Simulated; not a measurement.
**BN: a one-atom displacement scan**

The task, for BN: map the energy as atom 1 (B) is pushed off its site.

Program: an electronic-structure code. Level of theory: DFT PBE, scalar-relativistic, plane waves, PAW. These are calculated values, not measurements.

1 further run of the same task is left out (set aside as unsound or not needed). Runs told in other sessions of the task aren't counted.

**Experimental background.**

Q: What are the lattice constants?
A: High-resolution electron microscopy of a relaxed epitaxial film on c-plane sapphire gives approximately a = 2.58 Å and c = 4.29 Å [2]. The c value is unusually long, as bulk samples usually give about 4.2 Å. Zero-point motion lengthens both constants by roughly 0.01 Å over a static calculation, but it is present in film and bulk alike and so doesn't explain the excess.

Q: How stiff is it?
A: A Young's modulus of about 860 GPa is quoted from earlier work on a millimetre-size bulk crystal of 98% purity [2]. Nanoindentation of the sapphire-supported film along [0001], to a depth of only 15 nm, gives 339 GPa [2]. The film value lies even below the modulus of sapphire, roughly 400 GPa, so the substrate alone can't explain it; defects in the film may contribute. The bulk value is the better one for comparison with a perfect crystal.

Q: When does hexagonal BN transform?
A: On compression at room temperature, a Raman frequency drops abruptly near 13 GPa, with small hysteresis [1]. The authors believe that the new phase is wurtzite, citing earlier x-ray work and calculations [1]. This onset need not match a computed enthalpy crossing.

Q: How does the Raman mode then shift?
A: It rises by about 3.8 cm⁻¹/GPa above the transition [1].

Sources

[1] "Comparative High Pressure Raman Study of Boron Nitride Nanotubes and Hexagonal Boron Nitride" (2006, arXiv:cond-mat/0603223)
[2] "Chemically stabilized epitaxial wurtzite-BN thin film" (2018, arXiv:1801.09329)

The runs below aren't set against these values.

### 1 Starting point

The structure is hexagonal, space group P6_3mc (No. 186). The conventional cell has a = 2.555 Å, b = 2.555 Å, c = 4.225 Å, α = 90.00°, β = 90.00°, γ = 120.00°. B (site symmetry 3m) has 4 N at 1.57 to 1.58 Å in its first shell of neighbours. N (site symmetry 3m) has 4 B at 1.57 to 1.58 Å in its first shell of neighbours.

Coordinates:

```
CELL_PARAMETERS angstrom
2.55458 0.00000 0.00000
-1.27729 2.21233 0.00000
0.00000 0.00000 4.22451
ATOMIC_POSITIONS crystal
B 0.66667 0.33333 0.99981
B 0.33333 0.66667 0.49981
N 0.66667 0.33333 0.62519
N 0.33333 0.66667 0.12519
```

It goes back to an entry of the Materials Project, which need not be the stable form.

It is the result of an earlier relaxation at this level (volume 5.97 Å³/atom; gap on the mesh: 5.23 eV).

### 2 Zero of energy

Reference values: F = -1084.4829 eV; pressure -0.01 GPa; largest force 0.001 eV/Å; gap on the mesh 5.23 eV. It was computed beforehand with the settings of the runs below.

### 3 The scan: a one-atom displacement scan

Atom 1 (B) is moved by x along the Cartesian unit vector (0.000, 0.000, 1.000); the cell and all other atoms stay fixed. Forces below are components along that vector, summed over the moved atoms. In a periodic cell its images move with it.

### 4 Point x = -0.600 Å

input.yaml

```yaml
crystal:
  lattice:
    - [2.5545800962, 0.0, 0.0]
    - [-1.2772900481, 2.2123312593, 0.0]
    - [0.0, 0.0, 4.2245145363]
  atoms:
    - { symbol: B, position: [0.6666666667, 0.3333333333, 0.8577777011] }
    - { symbol: B, position: [0.3333333333, 0.6666666667, 0.4998058548] }
    - { symbol: "N", position: [0.6666666667, 0.3333333333, 0.6251941452] }
    - { symbol: "N", position: [0.3333333333, 0.6666666667, 0.1251941452] }
basis:
  ecutwfc: 420
kpoints:
  mp_grid: { grid: [12, 12, 6] }
hamiltonian:
  xc: pbe
scf:
  occupations: { method: gaussian, width: 0.05 }
output:
  forces: true
  stress: true
  eigenvalues: true
  write_density: true
  write_potential: true
  elf: true
  volumetric_format: npy
```

Started as:

```
dft run input.yaml --threads 1 --pin off --max-ram 2560MiB --backend cpu --events-out ev --progress --plain --runs-dir out
```

What it wrote, shortened:

```text
Warning: RAYON_NUM_THREADS=1 ignored (pool sized by the plan → 1); use --threads N
[...]
Pseudopotentials: kind: paw
Pseudopotential: B, paw, valence charge 3, recommended cutoff 420 eV (normal), B.paw
Pseudopotential: N, paw, valence charge 5, recommended cutoff 420 eV (normal), N.paw
Functional definition: PBE
[...]
Crystal: 4 atoms, lattice volume = 23.875 Å³
Basis set: ecut = 420 eV, 465 PW (Γ), exchange–correlation on 36×36×60 points (8 copies of the dense FFT grid, shifted against one another)
Bands: 12, of which v1, the nominal top of the filled ones, is band 8 counted from 1 (7 counted from 0)
Symmetry: 6 space group operations
Space group: P3m1 (ITA 156), of the structure as read, at distance tolerance 2.9e-5 Å
k-points: 100 of 864 (time reversal used)
[...]
SCF iter   1: F=—  HF=-1070.915231 eV  |F-HF|=—  |Δ(HF+E_count)|=         —  Δρ=3.33e-2  dr2=3.67e-1  ethr=1.77e-3  ⟨swp⟩=6.5  Hψ=7474  notcnv=0
[...]
SCF iter   7: F=-1070.829346 eV  HF=-1070.829346 eV  |F-HF|=1.90e-9  |Δ(HF+E_count)|=   2.45e-8  Δρ=3.42e-6  dr2=3.01e-9  ethr=6.25e-10  ⟨swp⟩=8.3  Hψ=6854  notcnv=0
[...]
SCF converged after 7 iterations
Free energy (F): -1070.829346 eV
[...]
E sigma→0 (E₀):  -1070.829132 eV
Entropy (-TS):   -0.000429 eV (-0.107 meV/atom)
Fermi energy:    14.111820 eV
[...]
--- Forces (eV/Å), atoms counted from 1 ---
  atom   1  B      0.00000000     0.00000000    71.33521678
  atom   2  B     -0.00000000    -0.00000000    -8.55390972
  atom   3  N     -0.00000000    -0.00000000   -58.25207648
  atom   4  N     -0.00000000    -0.00000000    -4.52914864
[...]
--- Stress (GPa, compression-positive) ---
       32.282484      -0.000000       0.000000
       -0.000000      32.282484      -0.000000
        0.000000      -0.000000     322.462045
  P = ⅓ Tr σ = 129.0090 GPa (1290.090 kbar)
--- Band table (eV; the first three rows and the last of 100) ---
  k-point 0: bands = ["-12.0344", "-3.8055", "-0.3782", "5.0471", "5.0471", "7.4402", "14.2929", "14.2929", "17.4930", "17.6833", "17.6833", "20.2422"]
[...]
```

It took 6.1 s on 1 thread of Arm Neoverse V1, shared host; peak memory 0.29 GiB.

Density in a lattice plane of the grid's cell (edges 2.55 and 4.22 Å, at 0.333 of the third edge), which holds B and N.

Ten even steps from ' ' (0.10 e/Å³) to '@' (5.28 e/Å³):
```
                ........    
                            
              ............  
            ..::::----::....
          ..::--++##**++--..
          ..::++%%@@@@##==::
..        ..--++##%%%%**==::
..        ..--++**##****==::
..        ..::==++****++--::
          ....::------::::..
              ..........    
                            
                            
                            
                            
    ....                    
  ........                  
  ........                  
  ........                  
                            
```
Columns run along the first of these edges and rows up along the second, over one cell in 14 and 20 even steps from the bottom left corner. Atoms in the plane (fractional): B at (0.67, 0.86), N at (0.67, 0.63).

ELF in the same plane.

Ten even steps from '0' (0.03) to '9' (0.84):
```
66566665312356
44334442000134
32112332000123
31002456555565
41013689999998
62114789878898
74225787422588
85336897311489
85346898756799
74335799999998
43233567888776
23333223344332
24543210000001
35664310000001
56776421000012
67887531000024
78887642111135
78888754222246
88888765433456
77777776544567
```
Columns run along the first of these edges and rows up along the second, over one cell in 14 and 20 even steps from the bottom left corner. Atoms in the plane (fractional): B at (0.67, 0.86), N at (0.67, 0.63).

Both are smooth fields of the valence electrons: close to the nuclei they are not physical.

The highest ELF values outside the cores: 0.89 on the B–N line, 0.8 Å from B; 0.87 on the N–B line, 0.7 Å from N.

### 5 Point x = 0.480 Å

input.yaml: that of step 4 with these lines changed.

```diff
@@ -6,3 +6,3 @@
   atoms:
-    - { symbol: B, position: [0.6666666667, 0.3333333333, 0.8577777011] }
+    - { symbol: B, position: [0.6666666667, 0.3333333333, 1.1134283778] }
     - { symbol: B, position: [0.3333333333, 0.6666666667, 0.4998058548] }
```

Started as:

```
dft run input.yaml --threads 1 --pin off --max-ram 2560MiB --backend cpu --events-out ev --progress --plain --runs-dir out
```

What it wrote, shortened:

```text
[...]
SCF converged after 6 iterations
Free energy (F): -1082.394660 eV
[...]
E sigma→0 (E₀):  -1082.394660 eV
Fermi energy:    13.621314 eV
[...]
--- Forces (eV/Å), atoms counted from 1 ---
  atom   1  B     -0.00000000     0.00000000    -4.96003031
  atom   2  B      0.00000000    -0.00000000     4.69455288
  atom   3  N     -0.00000000    -0.00000000    -2.15979961
  atom   4  N      0.00000000     0.00000000     2.42528266
[...]
--- Stress (GPa, compression-positive) ---
       13.381414      -0.000000       0.000000
       -0.000000      13.381414      -0.000000
        0.000000      -0.000000      30.025914
  P = ⅓ Tr σ = 18.9296 GPa (189.296 kbar)
--- Band table (eV; the first three rows and the last of 100) ---
  k-point 0: bands = ["-10.0448", "-4.6931", "0.6011", "7.1906", "7.1906", "11.3854", "11.3854", "12.2095", "19.3139", "19.3139", "19.5581", "20.5932"]
[...]
```

Run time: 5.3 s. Hardware: 1 thread of Arm Neoverse V1, shared host; peak memory 0.29 GiB.

Density in a lattice plane of the grid's cell (edges 2.55 and 4.22 Å, at 0.333 of the third edge), which holds B and N.

Values in e/Å³, 12 rows by 8 columns:
```
0.21 0.19 0.19 0.23 0.32 0.40 0.37 0.29
0.18 0.11 0.12 0.23 0.46 0.67 0.61 0.37
0.34 0.17 0.21 0.48 1.23 2.08 1.83 0.93
0.65 0.34 0.39 0.93 2.46 3.64 3.40 1.87
0.84 0.50 0.56 1.13 2.57 3.46 3.33 2.04
0.66 0.48 0.52 0.79 1.35 1.88 1.73 1.12
0.39 0.35 0.36 0.42 0.53 0.62 0.59 0.48
0.32 0.34 0.34 0.33 0.33 0.35 0.34 0.32
0.50 0.54 0.54 0.51 0.49 0.45 0.45 0.48
0.84 0.89 0.90 0.87 0.77 0.46 0.56 0.81
0.88 0.92 0.93 0.91 0.80 0.40 0.53 0.85
0.48 0.49 0.50 0.50 0.53 0.49 0.50 0.51
```
Columns run along the first of these edges and rows up along the second, over one cell in 8 and 12 even steps from the bottom left corner. Atoms in the plane (fractional): B at (0.67, 0.11), N at (0.67, 0.63).

ELF in the same plane.

Ten even steps from '0' (0.01) to '9' (0.86):
```
33333333343333
11111123455431
10000135788752
20001368999985
52013689999997
63124788766898
85336897422589
86347897412589
86447898645799
75346888877888
54334567777776
32222334444443
22222222222222
33333322222222
55555543212245
77667764200257
88778874100168
88788874100168
88778874100258
66666654211246
```
Columns run along the first of these edges and rows up along the second, over one cell in 14 and 20 even steps from the bottom left corner. Atoms in the plane (fractional): B at (0.67, 0.11), N at (0.67, 0.63).

Both are smooth fields of the valence electrons: close to the nuclei they are not physical.

The highest ELF values outside the cores: 0.93 on the B–N line, 0.8 Å from B; 0.91 on the N–B line, 0.8 Å from N; 0.88 in the shell around N, 0.6 Å from N.

### 6 At x = -0.360 Å

input.yaml: that of step 5 with these lines changed.

```diff
@@ -6,3 +6,3 @@
   atoms:
-    - { symbol: B, position: [0.6666666667, 0.3333333333, 1.1134283778] }
+    - { symbol: B, position: [0.6666666667, 0.3333333333, 0.9145889626] }
     - { symbol: B, position: [0.3333333333, 0.6666666667, 0.4998058548] }
@@ -22,5 +22 @@
   eigenvalues: true
-  write_density: true
-  write_potential: true
-  elf: true
-  volumetric_format: npy
```

Started as:

```
dft run input.yaml --threads 1 --pin off --max-ram 2560MiB --backend cpu --events-out ev --progress --plain --runs-dir out
```

What it wrote, shortened:

```text
[...]
SCF converged after 6 iterations
Free energy (F): -1081.129464 eV
[...]
E sigma→0 (E₀):  -1081.129464 eV
Fermi energy:    13.775724 eV
[...]
--- Forces (eV/Å), atoms counted from 1 ---
  atom   1  B      0.00000000     0.00000000    23.14355066
  atom   2  B     -0.00000000    -0.00000000    -4.50100236
  atom   3  N     -0.00000000    -0.00000000   -13.89855852
  atom   4  N     -0.00000000     0.00000000    -4.74391360
[...]
--- Stress (GPa, compression-positive) ---
       11.526368      -0.000000       0.000000
       -0.000000      11.526368      -0.000000
        0.000000      -0.000000      72.923181
  P = ⅓ Tr σ = 31.9920 GPa (319.920 kbar)
--- Band table (eV; the first three rows and the last of 100) ---
  k-point 0: bands = ["-10.3427", "-4.3924", "-0.2623", "7.5718", "7.5718", "8.8186", "13.2011", "13.2011", "18.5692", "18.5692", "19.1787", "20.9737"]
[...]
```

Run time: 3.7 s. Hardware: 1 thread of Arm Neoverse V1, shared host; peak memory 0.28 GiB.

### 7 x = 0.240 Å

input.yaml: that of step 6 with these lines changed.

```diff
@@ -6,3 +6,3 @@
   atoms:
-    - { symbol: B, position: [0.6666666667, 0.3333333333, 0.9145889626] }
+    - { symbol: B, position: [0.6666666667, 0.3333333333, 1.0566171163] }
     - { symbol: B, position: [0.3333333333, 0.6666666667, 0.4998058548] }
```

Started as:

```
dft run input.yaml --threads 1 --pin off --max-ram 2560MiB --backend cpu --events-out ev --progress --plain --runs-dir out
```

What it wrote, shortened:

```text
Warning: RAYON_NUM_THREADS=1 ignored (pool sized by the plan → 1); use --threads N
[...]
Pseudopotentials: kind: paw
Pseudopotential: B, paw, valence charge 3, recommended cutoff 420 eV (normal), B.paw
Pseudopotential: N, paw, valence charge 5, recommended cutoff 420 eV (normal), N.paw
Functional definition: PBE
[...]
Crystal: 4 atoms, lattice volume = 23.875 Å³
Basis set: ecut = 420 eV, 465 PW (Γ), exchange–correlation on 36×36×60 points (8 copies of the dense FFT grid, shifted against one another)
Bands: 12, of which v1, the nominal top of the filled ones, is band 8 counted from 1 (7 counted from 0)
Symmetry: 6 space group operations
Space group: P3m1 (ITA 156), of the structure as read, at distance tolerance 2.9e-5 Å
k-points: 100 of 864 (time reversal used)
[...]
SCF iter   1: F=—  HF=-1083.733893 eV  |F-HF|=—  |Δ(HF+E_count)|=         —  Δρ=4.42e-3  dr2=2.58e-3  ethr=1.77e-3  ⟨swp⟩=5.9  Hψ=6674  notcnv=0
[...]
SCF iter   6: F=-1083.734161 eV  HF=-1083.734161 eV  |F-HF|=2.63e-9  |Δ(HF+E_count)|=   8.52e-9  Δρ=4.18e-6  dr2=1.62e-9  ethr=5.15e-10  ⟨swp⟩=2.7  Hψ=4393  notcnv=0
[...]
SCF converged after 6 iterations
Free energy (F): -1083.734161 eV
[...]
E sigma→0 (E₀):  -1083.734161 eV
Fermi energy:    14.096119 eV
[...]
--- Forces (eV/Å), atoms counted from 1 ---
  atom   1  B     -0.00000000     0.00000000    -5.29362667
  atom   2  B      0.00000000    -0.00000000     2.66930910
  atom   3  N     -0.00000000    -0.00000000     0.06515550
  atom   4  N      0.00000000     0.00000000     2.55917339
[...]
--- Stress (GPa, compression-positive) ---
        5.380619      -0.000000       0.000000
       -0.000000       5.380619      -0.000000
        0.000000      -0.000000      12.007231
  P = ⅓ Tr σ = 7.5895 GPa (75.895 kbar)
--- Band table (eV; the first three rows and the last of 100) ---
  k-point 0: bands = ["-9.4827", "-4.8290", "0.5408", "8.0950", "8.0950", "11.1920", "11.1920", "11.8704", "19.2684", "19.5690", "19.5690", "20.1016"]
[...]
```

It took 3.5 s on 1 thread of Arm Neoverse V1, shared host; peak memory 0.28 GiB.

### 8 Point x = -0.120 Å

input.yaml: that of step 7 with these lines changed.

```diff
@@ -6,3 +6,3 @@
   atoms:
-    - { symbol: B, position: [0.6666666667, 0.3333333333, 1.0566171163] }
+    - { symbol: B, position: [0.6666666667, 0.3333333333, 0.9714002241] }
     - { symbol: B, position: [0.3333333333, 0.6666666667, 0.4998058548] }
@@ -22 +22,5 @@
   eigenvalues: true
+  write_density: true
+  write_potential: true
+  elf: true
+  volumetric_format: npy
```

Started as:

```
dft run input.yaml --threads 1 --pin off --max-ram 2560MiB --backend cpu --events-out ev --progress --plain --runs-dir out
```

What it wrote, shortened:

```text
[...]
SCF converged after 6 iterations
Free energy (F): -1084.202815 eV
[...]
E sigma→0 (E₀):  -1084.202815 eV
Fermi energy:    13.695450 eV
[...]
--- Forces (eV/Å), atoms counted from 1 ---
  atom   1  B      0.00000000     0.00000000     4.97111704
  atom   2  B     -0.00000000    -0.00000000    -1.39924754
  atom   3  N     -0.00000000    -0.00000000    -1.75225214
  atom   4  N     -0.00000000     0.00000000    -1.81959281
[...]
--- Stress (GPa, compression-positive) ---
        0.597143      -0.000000       0.000000
       -0.000000       0.597143      -0.000000
        0.000000      -0.000000       5.115734
  P = ⅓ Tr σ = 2.1033 GPa (21.033 kbar)
--- Band table (eV; the first three rows and the last of 100) ---
  k-point 0: bands = ["-9.2445", "-4.9446", "0.1628", "8.9422", "8.9422", "10.2474", "11.6708", "11.6708", "19.3006", "19.3006", "20.2371", "20.6016"]
[...]
```

Run time: 4.7 s. Hardware: 1 thread of Arm Neoverse V1, shared host; peak memory 0.29 GiB.

Density in a lattice plane of the grid's cell (edges 2.55 and 4.22 Å, at 0.333 of the third edge), which holds B and N.

Ten even steps from ' ' (0.13 e/Å³) to '@' (3.67 e/Å³):
```
          ........    ......
            ..............  
            ....::::::::..  
            ..::--====--::..
          ..::--++****==--..
..        ..--++##@@@@##==::
..      ..::==##@@@@@@%%**--
....    ..::==##@@@@@@%%**--
....  ....::--++##%%%%##++--
....    ....::--========::::
            ......::........
                            
                            
                            
    ..                      
............                
....::::......            ..
..::::::::..................
............................
..................    ......
```
Columns run along the first of these edges and rows up along the second, over one cell in 14 and 20 even steps from the bottom left corner. Atoms in the plane (fractional): B at (0.67, 0.97), N at (0.67, 0.63).

ELF in the same plane.

Ten even steps from ' ' (0.01) to '@' (0.92):
```
++++====++++==::        ::==
--::::::::------::::::::----
::..    ..::==**##%%%%##**==
::..    ..--**%%@@@@@@@@##++
==..  ..::++##%%@@@@@@%%%%**
++--..::==**####**++++######
##==::--++##%%**--..::==##%%
%%++--==**%%%%##==..::++%%%%
%%++--==**%%@@%%**++++##%%@@
##++----++##%%%%%%####%%%%%%
==--::::--++****####**##****
::::::::::::--------------::
..::----::......          ..
::======--::..            ..
==++**++++--::..        ..::
++********++==--::....::--==
##########**++==--::::--++**
%%############++--::::==**##
%%######%%%%##++::  ..--**%%
####****####**--..    ..==##
```
Columns run along the first of these edges and rows up along the second, over one cell in 14 and 20 even steps from the bottom left corner. Atoms in the plane (fractional): B at (0.67, 0.97), N at (0.67, 0.63).

Both are smooth fields of the valence electrons: close to the nuclei they are not physical.

The highest ELF values outside the cores: 0.93 on the B–N line, 0.7 Å from B.

### 9 x = 0.600 Å

input.yaml: that of step 8 with these lines changed.

```diff
@@ -6,3 +6,3 @@
   atoms:
-    - { symbol: B, position: [0.6666666667, 0.3333333333, 0.9714002241] }
+    - { symbol: B, position: [0.6666666667, 0.3333333333, 1.1418340085] }
     - { symbol: B, position: [0.3333333333, 0.6666666667, 0.4998058548] }
@@ -22,5 +22 @@
   eigenvalues: true
-  write_density: true
-  write_potential: true
-  elf: true
-  volumetric_format: npy
```

Started as:

```
dft run input.yaml --threads 1 --pin off --max-ram 2560MiB --backend cpu --events-out ev --progress --plain --runs-dir out
```

What it wrote, shortened:

```text
Warning: RAYON_NUM_THREADS=1 ignored (pool sized by the plan → 1); use --threads N
[...]
Pseudopotentials: kind: paw
Pseudopotential: B, paw, valence charge 3, recommended cutoff 420 eV (normal), B.paw
Pseudopotential: N, paw, valence charge 5, recommended cutoff 420 eV (normal), N.paw
Functional definition: PBE
[...]
Crystal: 4 atoms, lattice volume = 23.875 Å³
Basis set: ecut = 420 eV, 465 PW (Γ), exchange–correlation on 36×36×60 points (8 copies of the dense FFT grid, shifted against one another)
Bands: 12, of which v1, the nominal top of the filled ones, is band 8 counted from 1 (7 counted from 0)
Symmetry: 6 space group operations
Space group: P3m1 (ITA 156), of the structure as read, at distance tolerance 2.9e-5 Å
k-points: 100 of 864 (time reversal used)
[...]
SCF iter   1: F=—  HF=-1081.899914 eV  |F-HF|=—  |Δ(HF+E_count)|=         —  Δρ=1.16e-2  dr2=3.23e-2  ethr=1.77e-3  ⟨swp⟩=6.5  Hψ=7276  notcnv=0
[...]
SCF iter   6: F=-1081.890933 eV  HF=-1081.890933 eV  |F-HF|=1.39e-10  |Δ(HF+E_count)|=   1.27e-7  Δρ=9.39e-6  dr2=1.27e-8  ethr=6.25e-10  ⟨swp⟩=5.7  Hψ=5691  notcnv=0
[...]
SCF converged after 6 iterations
Free energy (F): -1081.890933 eV
[...]
E sigma→0 (E₀):  -1081.890933 eV
Fermi energy:    13.580159 eV
[...]
--- Forces (eV/Å), atoms counted from 1 ---
  atom   1  B      0.00000000     0.00000000    -3.44297680
  atom   2  B      0.00000000    -0.00000000     5.22392639
  atom   3  N     -0.00000000    -0.00000000    -3.59372065
  atom   4  N      0.00000000     0.00000000     1.81279037
[...]
--- Stress (GPa, compression-positive) ---
       16.679226      -0.000000       0.000000
       -0.000000      16.679226      -0.000000
        0.000000      -0.000000      36.009375
  P = ⅓ Tr σ = 23.1226 GPa (231.226 kbar)
--- Band table (eV; the first three rows and the last of 100) ---
  k-point 0: bands = ["-10.2391", "-4.7907", "0.6744", "7.1040", "7.1040", "11.2970", "11.2970", "12.1796", "19.2146", "19.2146", "19.4789", "21.5993"]
[...]
```

Run time: 3.6 s. Hardware: 1 thread of Arm Neoverse V1, shared host; peak memory 0.28 GiB.

### 10 x = -0.480 Å

input.yaml: that of step 9 with these lines changed.

```diff
@@ -6,3 +6,3 @@
   atoms:
-    - { symbol: B, position: [0.6666666667, 0.3333333333, 1.1418340085] }
+    - { symbol: B, position: [0.6666666667, 0.3333333333, 0.8861833318] }
     - { symbol: B, position: [0.3333333333, 0.6666666667, 0.4998058548] }
```

Started as:

```
dft run input.yaml --threads 1 --pin off --max-ram 2560MiB --backend cpu --events-out ev --progress --plain --runs-dir out
```

What it wrote, shortened:

```text
[...]
SCF converged after 6 iterations
Free energy (F): -1077.379098 eV
[...]
E sigma→0 (E₀):  -1077.379049 eV
Entropy (-TS):   -0.000098 eV (-0.024 meV/atom)
Fermi energy:    13.840059 eV
[...]
--- Forces (eV/Å), atoms counted from 1 ---
  atom   1  B      0.00000000     0.00000000    40.85025658
  atom   2  B     -0.00000000    -0.00000000    -6.36347509
  atom   3  N     -0.00000000    -0.00000000   -29.31476133
  atom   4  N     -0.00000000     0.00000000    -5.17200604
[...]
--- Stress (GPa, compression-positive) ---
       21.424743      -0.000000       0.000000
       -0.000000      21.424743      -0.000000
        0.000000      -0.000000     162.703160
  P = ⅓ Tr σ = 68.5175 GPa (685.175 kbar)
--- Band table (eV; the first three rows and the last of 100) ---
  k-point 0: bands = ["-11.1942", "-4.0527", "-0.3964", "6.4532", "6.4532", "8.1007", "13.8739", "13.8739", "18.1104", "18.1104", "18.3669", "20.6841"]
[...]
```

It took 3.7 s on 1 thread of Arm Neoverse V1, shared host; peak memory 0.28 GiB.

(Continued in part 2 of 2.)
